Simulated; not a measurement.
# A two-dimensional sheet of SnO: a line through a two-coordinate scan, part 2 of 3

How does the energy of a two-dimensional sheet of SnO (4 atoms in the cell) vary with thickness: height of Sn4 above Sn1, all heights scaled alike, at lattice constant a of the sheet (both vectors scaled alike) = 3.948 Å?

DFT PBE+D3(BJ), scalar-relativistic, plane waves, PAW.

## (6) Grid point (3.948 Å, 2.364 Å)

input.yaml

```yaml
crystal:
  lattice:
    - [3.948, 5.5606e-06, 0.0]
    - [-5.4016e-06, 3.948, 0.0]
    - [0.0, 0.0, 30.6344295364]
  atoms:
    - { symbol: Sn, position: [0.9998502647, 0.9998502647, 0.4614166344] }
    - { symbol: O, position: [0.9998512697, 0.499850813, 0.5000006564] }
    - { symbol: O, position: [0.499850813, 0.9998512697, 0.5000006564] }
    - { symbol: Sn, position: [0.4998491665, 0.4998491665, 0.5385847109] }
  periodic: [true, true, false]
basis:
  ecutwfc: 420
kpoints:
  mp_grid: { grid: [6, 6, 1] }
hamiltonian:
  xc: pbe
  dispersion: d3bj
scf:
  occupations: { method: gaussian, width: 0.02 }
output:
  forces: true
  stress: true
  eigenvalues: true
```

Run with:

```bash
dft run input.yaml --threads 1 --pin off --max-ram 3072MiB --backend cpu --events-out ev --progress --plain --runs-dir out
```

The log of the run:

```text
Warning: the atoms were moved onto the symmetric positions of the space group found under crystal.symmetry.tolerance 1.0e-5 (fractional; no operation is sought that the atoms, as they stand in a round, miss by more than twice it, and no atom is moved by as much as it), and the run uses the moved positions. Before a round's move an operation carried an atom to 1.35e-5 Å from where it should land, the largest such distance. Atom 3 (counting from 0) moved farthest, by 2.17e-5 Å; the longest move in fractions of the cell, of whichever atom, is 0.18 of the tolerance, in 1 round. To run the atoms as typed, lower crystal.symmetry.tolerance until the operations that they miss are no longer found, or set crystal.symmetry.detect: false (a key that needs symmetry detection or time reversal refuses this as the deck is read). The positions used, in the order of the run's atom list: position: [0.999850378475, 0.999850378475, 0.46141596175]; position: [0.999850378475, 0.499850378475, 0.5]; position: [0.499850378475, 0.999850378475, 0.5]; position: [0.499850378475, 0.499850378475, 0.53858403825]; The lattice was moved too: crystal.lattice misses the space group found at crystal.symmetry.tolerance 1.0e-5 in a digit that the deck types, which is why this is a warning: making the lattice exact moves one of its numbers by a whole unit of that number's last typed decimal, or more. The operation that it misses by the most changes a squared length by the fraction 8.05e-8. The run uses the lattice that is a stretch of the typed one, with no rotation, onto the one that keeps every operation to a double's rounding (on a very oblique basis the stretch itself rounds by more); the deck's lattice vector that moved farthest moved by 7.95e-8 Å. To run the lattice as typed, set crystal.symmetry.detect: false, as for the atoms. crystal.lattice made exact, in Å and degrees: [[3.948000000000001, 5.481100000000001e-6, 0.0], [-5.481100000000001e-6, 3.948000000000001, 0.0], [0.0, 0.0, 30.6344295364]]. Pasted over the deck's crystal.lattice, beside positions in fractional coordinates, it runs the same cell (given as lengths and angles, that cell in the form's own orientation, a rigid turn of the misfit's size from the one run here, for which a checkpoint.post_process_only pass over this run's state can be refused: where this run relaxes nothing, give such a pass this deck's own crystal.lattice, as typed; behind a relaxation, as crystal.lattice, the state's own cell, identity.cell in its checkpoint.json), and a matrix so pasted ends this notice, except on a very skew basis of the lattice, where the rounding of the pasted numbers themselves can read as a misfit: the cell is then moved again, and that move is told again. The lattice as run is in this notice's lattice.as_run_ang field (Run.prep()["deck_notices"] in Python, the deck_notice line of an events file, deck_notices of dft run --dry-run=json, or deck_notices in record.json in the deck's checkpoint.write directory).
Warning: RAYON_NUM_THREADS=1 ignored (pool sized by the plan → 1); use --threads N
Engine: dft, x86_64-unknown-linux-gnu
Pseudopotentials: kind: paw
Pseudopotential: Sn, paw, valence charge 14, recommended cutoff 420 eV (normal), Sn.paw
Pseudopotential: O, paw, valence charge 6, recommended cutoff 420 eV (normal), O.paw
Functional definition: PBE
  parameter kappa = 0.804
  parameter beta = 0.06672455060314922
  exchange = pbe_x(kappa = kappa, mu = beta*pi^2/3)
  correlation = pbe_c(beta = beta)
Crystal: 4 atoms, lattice volume = 477.490 Å³
Basis set: ecut = 420 eV, 9375 PW (Γ), exchange–correlation on 54×54×432 points (8 copies of the dense FFT grid, shifted against one another)
Bands: 24, of which v1, the nominal top of the filled ones, is band 20 counted from 1 (19 counted from 0)
Symmetry: 16 space group operations
Space group: P4/nmm (ITA 129), of the structure as read, at distance tolerance 7.8e-5 Å
k-points: 10 of 36
Non-local potential: Sn, projectors of the file, l = 0: 2, l = 1: 2, l = 2: 2, l = 3: 2
Non-local potential: O, projectors of the file, l = 0: 2, l = 1: 2, l = 2: 1
PAW form: soft (Blöchl's): semilocal exchange-correlation on the pseudo side does not see the compensation charge
PAW one-centre angular grid: Sn, 590 points (default); XC on 64 Gauss nodes
PAW one-centre angular grid: O, 110 points (default); XC on 64 Gauss nodes
Initial density: superposition of atomic densities (neutral atoms: chi_scale 0, normalization atom), corrected by the library's trained network
Initial wavefunctions: pseudopotential atomic-orbital guess
Functional: x = pbe(κ = 0.804, μ = 0.2195149727645171), c = pbe(β = 0.06672455060314922)
SCF iter   1: F=—  HF=-13183.724559 eV  |F-HF|=—  |Δ(HF+E_count)|=         —  Δρ=2.25e-3  dr2=6.85e-2  ethr=1.77e-3  ⟨swp⟩=9.9  Hψ=1299  notcnv=0
preconditioner: auto → Resta (q_TF=auto, 1.805 Å⁻¹)  ε∞=1.4  [insulator: Δε(μ)=2.765 eV  Ē_g=17.160 eV  σ=0.020 eV  W_gap=1.00  n_scr=52 (ndim 8)  ℏωp=10.7 eV  f_vac=0.790  D(μ)=0.00/eV (n_scr^D=0)  ε∞_Penn≈1.4  vacuum switching on, ρ_ref=2.1e-2 e/Å³]
SCF iter   2: F=—  HF=-13183.722655 eV  |F-HF|=—  |Δ(HF+E_count)|=   1.90e-3  Δρ=3.27e-3  dr2=5.79e-2  ethr=1.71e-4  ⟨swp⟩=4.9  Hψ=713  notcnv=0
SCF iter   3: F=—  HF=-13183.711497 eV  |F-HF|=—  |Δ(HF+E_count)|=   1.12e-2  Δρ=3.01e-4  dr2=1.17e-3  ethr=1.45e-4  ⟨swp⟩=3.0  Hψ=369  notcnv=0
SCF iter   4: F=—  HF=-13183.713353 eV  |F-HF|=—  |Δ(HF+E_count)|=   1.86e-3  Δρ=1.27e-4  dr2=1.51e-4  ethr=2.93e-6  ⟨swp⟩=4.1  Hψ=626  notcnv=0
SCF iter   5: F=—  HF=-13183.713889 eV  |F-HF|=—  |Δ(HF+E_count)|=   5.36e-4  Δρ=4.84e-5  dr2=1.25e-5  ethr=3.78e-7  ⟨swp⟩=4.2  Hψ=559  notcnv=0
SCF iter   6: F=—  HF=-13183.713988 eV  |F-HF|=—  |Δ(HF+E_count)|=   9.90e-5  Δρ=1.29e-5  dr2=1.33e-6  ethr=3.12e-8  ⟨swp⟩=2.9  Hψ=410  notcnv=0
iter 7 met the thresholds in force, and the SCF goes on: an eigenvalue changes by 11.92 meV, over its tolerance of 10.00 meV (output.eigenvalues, Limitations)
SCF iter   7: F=-13183.713989 eV  HF=-13183.713989 eV  |F-HF|=1.24e-7  |Δ(HF+E_count)|=   1.03e-6  Δρ=1.72e-6  dr2=1.80e-8  ethr=2.50e-10  ⟨swp⟩=9.9  Hψ=1651  notcnv=0
SCF iter   8: F=-13183.713989 eV  HF=-13183.713989 eV  |F-HF|=4.62e-10  |Δ(HF+E_count)|=   1.33e-7  Δρ=2.22e-7  dr2=2.31e-10  ethr=4.50e-11  ⟨swp⟩=4.0  Hψ=957  notcnv=0
SCF 1 converged in 8 iterations: F = -13183.713989 eV  dr2 = 2.31e-10
SCF converged after 8 iterations
an eigenvalue changed by more than its tolerance at an iteration that met the thresholds in force, so the SCF went on 1 time: the last check found none over its tolerance
Free energy (F): -13183.713989 eV
Harris-Foulkes:  -13183.713989 eV  (|F-HF|=4.62e-10)
Internal energy: -13183.713989 eV  (E = F + TS)
E sigma→0 (E₀):  -13183.713989 eV
Fermi energy:    -3.811136 eV
--- Per-component energies (eV) ---
  E_band       = -730.731853
  E_kinetic    = 717.864537
  E_local      = -62178.421696  (includes V_loc(G=0)·N_el)
  E_nonlocal   = 31.159214
  E_hartree    = 30927.129349
  E_xc         = -911.430922
  E_vxc        = -378.133197  (∫ρ·V_xc dr)
  E_paw        = -8585.961594  (= ΣΔE_a)
  E_vpaw       = -777.462280  (= ΣTr[D̂ρ^β])
  E_aug_tail   = 0.004728  (compensation charges beyond the density's cutoff)
  E_ewald      = 26816.454329
  E_disp       = -0.511935  (pairwise vdW)
  E_smearing   = -0.000000  (= −TS)
  E_closure    = 0.000000  (closes the sum)
  Σ components = -13183.713989   (vs F -13183.713989, Δ=0.00e0)
--- Forces (eV/Å), atoms counted from 1 ---
  atom   1  Sn     0.00000000     0.00000000     0.65680764
  atom   2  O     -0.00000000     0.00000000     0.00000000
  atom   3  O      0.00000000     0.00000000     0.00000000
  atom   4  Sn     0.00000000     0.00000000    -0.65680764
  max |Σ_I F_I| component: 2.22e-16 eV/Å
--- 2D stress c σ (N/m, compression-positive) ---
       -2.970749      -0.000000       0.000000
       -0.000000      -2.970749       0.000000
        0.000000       0.000000       0.000000
  P = ½ c Tr σ = -2.9707 N/m
--- Band table (eV; the first three rows and the last of 10) ---
  k-point 0: bands = ["-25.7314", "-25.4683", "-25.4434", "-25.4434", "-25.4422", "-25.4142", "-25.4111", "-25.3881", "-25.3819", "-25.3819", "-23.2822", "-21.2550", "-11.6985", "-9.4847", "-9.4847", "-9.0224", "-7.0429", "-6.7660", "-6.7660", "-5.2150", "-2.4177", "-2.3373", "-0.1476", "-0.0714"]
  k-point 1: bands = ["-25.7193", "-25.4701", "-25.4471", "-25.4459", "-25.4416", "-25.4260", "-25.4104", "-25.4051", "-25.3825", "-25.3776", "-23.1222", "-21.3649", "-11.6570", "-9.4586", "-9.3670", "-9.3271", "-7.2972", "-6.9807", "-6.6776", "-5.2047", "-1.8501", "-1.8407", "-0.7755", "0.1262"]
  k-point 2: bands = ["-25.6857", "-25.5445", "-25.4536", "-25.4530", "-25.4360", "-25.4317", "-25.4019", "-25.3901", "-25.3857", "-25.3752", "-22.7076", "-21.6895", "-11.4823", "-10.2140", "-9.1785", "-8.8825", "-7.7919", "-7.5369", "-6.3694", "-5.2981", "-1.7367", "-1.4456", "-0.6906", "-0.2982"]
  k-point 9: bands = ["-25.6600", "-25.6600", "-25.4528", "-25.4528", "-25.4230", "-25.4230", "-25.3751", "-25.3751", "-25.3694", "-25.3694", "-21.9935", "-21.9935", "-12.2795", "-12.2795", "-8.6403", "-8.6403", "-6.1518", "-6.1518", "-6.0209", "-6.0209", "-2.2150", "-2.2150", "-0.1362", "-0.1362"]
```

It took 12 s on 1 thread of AMD EPYC 7R43 (Zen 3), shared host; peak memory 0.62 GiB.

Read from this run: gap on the mesh 2.79 eV; ionisation potential 5.20 eV; electron affinity 2.42 eV.

## (7) Changed: mp_grid.grid [4, 4, 1], lower_state_search standard

input.yaml: that of step 6 with these lines changed.

```diff
@@ -14,3 +14,3 @@
 kpoints:
-  mp_grid: { grid: [6, 6, 1] }
+  mp_grid: { grid: [4, 4, 1] }
 hamiltonian:
@@ -20,5 +20,6 @@
   occupations: { method: gaussian, width: 0.02 }
+  lower_state_search: standard
 output:
   forces: true
+  eigenvalues: true
   stress: true
-  eigenvalues: true
```

Run with:

```bash
dft run input.yaml --threads 1 --pin off --max-ram 3072MiB --backend cpu --events-out ev --progress --plain --runs-dir out
```

The log of the run, cut to the lines that bear on the results:

```text
Warning: the atoms were moved onto the symmetric positions of the space group found under crystal.symmetry.tolerance 1.0e-5 (fractional; no operation is sought that the atoms, as they stand in a round, miss by more than twice it, and no atom is moved by as much as it), and the run uses [...]
Warning: RAYON_NUM_THREADS=1 ignored (pool sized by the plan → 1); use --threads N
[...]
[... 3 set-up lines as earlier in the session ...]
[...]
E sigma→0 (E₀):  -13183.713742 eV
Fermi energy:    -3.816110 eV
[...]
--- Forces (eV/Å), atoms counted from 1 ---
  atom   1  Sn     0.00000000     0.00000000     0.65760109
  atom   2  O     -0.00000000     0.00000000    -0.00000000
  atom   3  O      0.00000000     0.00000000    -0.00000000
  atom   4  Sn     0.00000000     0.00000000    -0.65760109
[...]
--- 2D stress c σ (N/m, compression-positive) ---
       -2.970166      -0.000000       0.000000
       -0.000000      -2.970166       0.000000
        0.000000       0.000000       0.000000
  P = ½ c Tr σ = -2.9702 N/m
--- Band table (eV; the first three rows and the last of 6) ---
[... band rows left out ...]
[...]
  ° read free of the cell's end (the report's vacuum.weakly_bound_levels)
```

It took 7.2 s on 1 thread of AMD EPYC 7R43 (Zen 3), shared host; peak memory 0.61 GiB.

| run | ending | energy change | gap (eV) | force (eV/Å) | cycles | time |
| --- | --- | --- | --- | --- | --- | --- |
| step 6 | converged | 0 | 2.79 | 0.66 | 8 | 12 s |
| variant | converged | +0.1 meV/atom | 2.80 | 0.66 | 8 | 7.2 s |

Changing the k-point mesh and search for lower states leaves the energy as it was (+0.1 meV/atom). Cost: 7.2 s against 12 s.

## (8) The run at (3.948 Å, 2.415 Å)

input.yaml

```yaml
crystal:
  lattice:
    - [3.948, 5.5606e-06, 0.0]
    - [-5.4016e-06, 3.948, 0.0]
    - [0.0, 0.0, 30.6344295364]
  atoms:
    - { symbol: Sn, position: [0.9998502647, 0.9998502647, 0.4605842377] }
    - { symbol: O, position: [0.9998512697, 0.499850813, 0.500000656] }
    - { symbol: O, position: [0.499850813, 0.9998512697, 0.500000656] }
    - { symbol: Sn, position: [0.4998491665, 0.4998491665, 0.5394171076] }
  periodic: [true, true, false]
basis:
  ecutwfc: 420
kpoints:
  mp_grid: { grid: [6, 6, 1] }
hamiltonian:
  xc: pbe
  dispersion: d3bj
scf:
  occupations: { method: gaussian, width: 0.02 }
output:
  forces: true
  stress: true
  eigenvalues: true
```

Run with:

```bash
dft run input.yaml --threads 1 --pin off --max-ram 3072MiB --backend cpu --events-out ev --progress --plain --runs-dir out
```

The log of the run:

```text
Warning: the atoms were moved onto the symmetric positions of the space group found under crystal.symmetry.tolerance 1.0e-5 (fractional; no operation is sought that the atoms, as they stand in a round, miss by more than twice it, and no atom is moved by as much as it), and the run uses the moved positions. Before a round's move an operation carried an atom to 1.35e-5 Å from where it should land, the largest such distance. Atom 3 (counting from 0) moved farthest, by 2.17e-5 Å; the longest move in fractions of the cell, of whichever atom, is 0.18 of the tolerance, in 1 round. To run the atoms as typed, lower crystal.symmetry.tolerance until the operations that they miss are no longer found, or set crystal.symmetry.detect: false (a key that needs symmetry detection or time reversal refuses this as the deck is read). The positions used, in the order of the run's atom list: position: [0.999850378475, 0.999850378475, 0.46058356505]; position: [0.999850378475, 0.499850378475, 0.5]; position: [0.499850378475, 0.999850378475, 0.5]; position: [0.499850378475, 0.499850378475, 0.5394164349499999]; The lattice was moved too: crystal.lattice misses the space group found at crystal.symmetry.tolerance 1.0e-5 in a digit that the deck types, which is why this is a warning: making the lattice exact moves one of its numbers by a whole unit of that number's last typed decimal, or more. The operation that it misses by the most changes a squared length by the fraction 8.05e-8. The run uses the lattice that is a stretch of the typed one, with no rotation, onto the one that keeps every operation to a double's rounding (on a very oblique basis the stretch itself rounds by more); the deck's lattice vector that moved farthest moved by 7.95e-8 Å. To run the lattice as typed, set crystal.symmetry.detect: false, as for the atoms. crystal.lattice made exact, in Å and degrees: [[3.948000000000001, 5.481100000000001e-6, 0.0], [-5.481100000000001e-6, 3.948000000000001, 0.0], [0.0, 0.0, 30.6344295364]]. Pasted over the deck's crystal.lattice, beside positions in fractional coordinates, it runs the same cell (given as lengths and angles, that cell in the form's own orientation, a rigid turn of the misfit's size from the one run here, for which a checkpoint.post_process_only pass over this run's state can be refused: where this run relaxes nothing, give such a pass this deck's own crystal.lattice, as typed; behind a relaxation, as crystal.lattice, the state's own cell, identity.cell in its checkpoint.json), and a matrix so pasted ends this notice, except on a very skew basis of the lattice, where the rounding of the pasted numbers themselves can read as a misfit: the cell is then moved again, and that move is told again. The lattice as run is in this notice's lattice.as_run_ang field (Run.prep()["deck_notices"] in Python, the deck_notice line of an events file, deck_notices of dft run --dry-run=json, or deck_notices in record.json in the deck's checkpoint.write directory).
Warning: RAYON_NUM_THREADS=1 ignored (pool sized by the plan → 1); use --threads N
[... 9 set-up lines as earlier in the session ...]
Crystal: 4 atoms, lattice volume = 477.490 Å³
Basis set: ecut = 420 eV, 9375 PW (Γ), exchange–correlation on 54×54×432 points (8 copies of the dense FFT grid, shifted against one another)
Bands: 24, of which v1, the nominal top of the filled ones, is band 20 counted from 1 (19 counted from 0)
[... 2 set-up lines as earlier in the session ...]
k-points: 10 of 36
[... 8 set-up lines as earlier in the session ...]
SCF iter   1: F=—  HF=-13183.682748 eV  |F-HF|=—  |Δ(HF+E_count)|=         —  Δρ=2.39e-3  dr2=7.76e-2  ethr=1.77e-3  ⟨swp⟩=9.9  Hψ=1276  notcnv=0
preconditioner: auto → Resta (q_TF=auto, 1.805 Å⁻¹)  ε∞=1.4  [insulator: Δε(μ)=2.803 eV  Ē_g=17.071 eV  σ=0.020 eV  W_gap=1.00  n_scr=52 (ndim 8)  ℏωp=10.7 eV  f_vac=0.789  D(μ)=0.00/eV (n_scr^D=0)  ε∞_Penn≈1.4  vacuum switching on, ρ_ref=2.1e-2 e/Å³]
SCF iter   2: F=—  HF=-13183.681467 eV  |F-HF|=—  |Δ(HF+E_count)|=   1.28e-3  Δρ=3.54e-3  dr2=6.85e-2  ethr=1.94e-4  ⟨swp⟩=5.1  Hψ=729  notcnv=0
SCF iter   3: F=—  HF=-13183.668278 eV  |F-HF|=—  |Δ(HF+E_count)|=   1.32e-2  Δρ=3.07e-4  dr2=1.29e-3  ethr=1.71e-4  ⟨swp⟩=2.9  Hψ=364  notcnv=0
SCF iter   4: F=—  HF=-13183.670117 eV  |F-HF|=—  |Δ(HF+E_count)|=   1.84e-3  Δρ=1.38e-4  dr2=1.66e-4  ethr=3.21e-6  ⟨swp⟩=3.8  Hψ=617  notcnv=0
SCF iter   5: F=—  HF=-13183.670611 eV  |F-HF|=—  |Δ(HF+E_count)|=   4.93e-4  Δρ=4.71e-5  dr2=1.29e-5  ethr=4.15e-7  ⟨swp⟩=4.2  Hψ=543  notcnv=0
SCF iter   6: F=—  HF=-13183.670710 eV  |F-HF|=—  |Δ(HF+E_count)|=   9.96e-5  Δρ=1.04e-5  dr2=9.98e-7  ethr=3.22e-8  ⟨swp⟩=3.1  Hψ=409  notcnv=0
iter 7 met the thresholds in force, and the SCF goes on: an eigenvalue changes by 10.05 meV, over its tolerance of 10.00 meV (output.eigenvalues, Limitations)
SCF iter   7: F=-13183.670712 eV  HF=-13183.670711 eV  |F-HF|=9.13e-8  |Δ(HF+E_count)|=   1.37e-6  Δρ=1.38e-6  dr2=1.15e-8  ethr=2.50e-10  ⟨swp⟩=9.5  Hψ=1650  notcnv=0
SCF iter   8: F=-13183.670712 eV  HF=-13183.670712 eV  |F-HF|=4.73e-11  |Δ(HF+E_count)|=   9.68e-8  Δρ=3.57e-7  dr2=6.31e-10  ethr=2.89e-11  ⟨swp⟩=3.3  Hψ=873  notcnv=0
SCF 1 converged in 8 iterations: F = -13183.670712 eV  dr2 = 6.31e-10
SCF converged after 8 iterations
an eigenvalue changed by more than its tolerance at an iteration that met the thresholds in force, so the SCF went on 1 time: the last check found none over its tolerance
Free energy (F): -13183.670712 eV
Harris-Foulkes:  -13183.670712 eV  (|F-HF|=4.73e-11)
Internal energy: -13183.670712 eV  (E = F + TS)
E sigma→0 (E₀):  -13183.670712 eV
Fermi energy:    -3.788570 eV
--- Per-component energies (eV) ---
  E_band       = -727.414093
  E_kinetic    = 716.858111
  E_local      = -61991.622061  (includes V_loc(G=0)·N_el)
  E_nonlocal   = 31.072916
  E_hartree    = 30835.611910
  E_xc         = -911.122707
  E_vxc        = -377.712952  (∫ρ·V_xc dr)
  E_paw        = -8585.781065  (= ΣΔE_a)
  E_vpaw       = -777.238552  (= ΣTr[D̂ρ^β])
  E_aug_tail   = 0.004721  (compensation charges beyond the density's cutoff)
  E_ewald      = 26721.817517
  E_disp       = -0.510053  (pairwise vdW)
  E_smearing   = -0.000000  (= −TS)
  E_closure    = 0.000000  (closes the sum)
  Σ components = -13183.670712   (vs F -13183.670712, Δ=0.00e0)
--- Forces (eV/Å), atoms counted from 1 ---
  atom   1  Sn     0.00000000     0.00000000     1.03884720
  atom   2  O     -0.00000000    -0.00000000     0.00000000
  atom   3  O     -0.00000000     0.00000000    -0.00000000
  atom   4  Sn    -0.00000000     0.00000000    -1.03884720
  max |Σ_I F_I| component: 1.29e-25 eV/Å
--- 2D stress c σ (N/m, compression-positive) ---
       -3.414840      -0.000000       0.000000
       -0.000000      -3.414840       0.000000
        0.000000       0.000000       0.000000
  P = ½ c Tr σ = -3.4148 N/m
--- Band table (eV; the first three rows and the last of 10) ---
  k-point 0: bands = ["-25.6632", "-25.4319", "-25.4051", "-25.3991", "-25.3991", "-25.3809", "-25.3686", "-25.3459", "-25.3430", "-25.3430", "-23.0996", "-21.1313", "-11.6451", "-9.2828", "-9.2828", "-9.0440", "-6.9254", "-6.5780", "-6.5780", "-5.2147", "-2.3733", "-2.2111", "-0.1364", "-0.0622"]
  k-point 1: bands = ["-25.6517", "-25.4312", "-25.4083", "-25.4045", "-25.3986", "-25.3820", "-25.3755", "-25.3629", "-25.3440", "-25.3387", "-22.9452", "-21.2377", "-11.5899", "-9.3350", "-9.2676", "-9.1262", "-7.1842", "-6.7919", "-6.5471", "-5.2041", "-1.8057", "-1.7401", "-0.7834", "0.1445"]
  k-point 2: bands = ["-25.6202", "-25.4908", "-25.4143", "-25.4127", "-25.3956", "-25.3943", "-25.3655", "-25.3489", "-25.3479", "-25.3359", "-22.5430", "-21.5526", "-11.3853", "-10.1158", "-9.0150", "-8.6843", "-7.6705", "-7.3458", "-6.3219", "-5.2949", "-1.7506", "-1.4652", "-0.6601", "-0.2569"]
  k-point 9: bands = ["-25.5966", "-25.5966", "-25.4165", "-25.4165", "-25.3854", "-25.3854", "-25.3380", "-25.3380", "-25.3301", "-25.3301", "-21.8449", "-21.8449", "-12.0920", "-12.0920", "-8.5204", "-8.5204", "-6.0277", "-6.0277", "-5.9778", "-5.9778", "-2.2419", "-2.2419", "-0.1856", "-0.1856"]
```

Wall time 11 s (1 thread of AMD EPYC 7R43 (Zen 3), shared host); peak memory 0.62 GiB.

Read from this run: gap on the mesh 2.83 eV; ionisation potential 5.20 eV; electron affinity 2.37 eV.

[end of part 2 of 3]
